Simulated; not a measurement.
Set up this calculation, as the native input.

```
Task                                : band structure
Functional                          : PBEsol
Potentials or basis                 : built-in PAW
Cutoff                              : 420 eV (not typed: the program's choice for these potentials)
k mesh                              : 10 × 10 × 10
Occupations                         : fermi-dirac, width 0.05 eV
Spin                                : no spin polarisation
Path                                : [["G", "L", "B1"], ["B", "Z", "G", "X"], ["Q", "F", "P1", "Z"], ["L", "P"]]
Points for each segment of the path : 14
```

Nb2CN:

```
CELL_PARAMETERS angstrom
1.58842 0.91707 5.18997
-1.58842 0.91707 5.18997
0.00000 -1.83414 5.18997
ATOMIC_POSITIONS crystal
Nb 0.25660 0.25660 0.25660
Nb 0.74340 0.74340 0.74340
N 0.50000 0.50000 0.50000
C 0.00000 0.00000 0.00000
```

The cell comes from a database or a generator and needn't be the stable form of this composition.

One way to write it, as run:

input.yaml

```yaml
crystal:
  lattice:
    - [1.5884150164, 0.9170718373, 5.1899650996]
    - [-1.5884150164, 0.9170718373, 5.1899650996]
    - [0.0, -1.8341436746, 5.1899650996]
  atoms:
    - { symbol: Nb, position: [0.256596, 0.256596, 0.256596] }
    - { symbol: Nb, position: [0.743404, 0.743404, 0.743404] }
    - { symbol: "N", position: [0.5, 0.5, 0.5] }
    - { symbol: C, position: [0.0, 0.0, 0.0] }
hamiltonian:
  xc: pbesol
  pseudopotentials: { kind: paw }
kpoints:
  mp_grid: { grid: [10, 10, 10] }
  band_path:
    path:
      - [[0.0, 0.0, 0.0], [0.5, 0.0, 0.0], [0.5, 0.1874821538, -0.1874821538]]
      - [[0.8125178462, 0.5, 0.1874821538], [0.5, 0.5, 0.5], [0.0, 0.0, 0.0], [0.3437410769, 0.0, -0.3437410769]]
      - [[0.6562589231, 0.3437410769, 0.0], [0.5, 0.5, 0.0], [0.6562589231, 0.6562589231, 0.1874821538], [0.5, 0.5, 0.5]]
      - [[0.5, 0.0, 0.0], [0.8125178462, 0.3437410769, 0.3437410769]]
    npoints: 14
scf:
  occupations: { method: fermi_dirac, width: 0.05 }
  n_extra_bands: 10
output:
  forces: true
  stress: true
  eigenvalues: true
  fatbands: true
```

Potentials or basis: built-in PAW.

The run is started by

```console
$ dft run input.yaml --threads 2 --pin off --max-ram 5632MiB --backend cpu --events-out ev --progress --plain --runs-dir out
```

It gave:

* Pressure: -12.6 GPa
* Largest force: 0.090 eV/Å
* Band gap on the k mesh: none (metal or under the smearing width)

Caveat: the pressure holds a Pulay correction of +0.3 GPa for the finite cutoff; the PAW data sets come from PBE, with cores solved anew for the run's functional, which leaves a small shift of forces and pressure.

Wall time 7 s on 2 threads of Arm Neoverse V1, with other jobs on the host, peak memory 0.4 GiB.
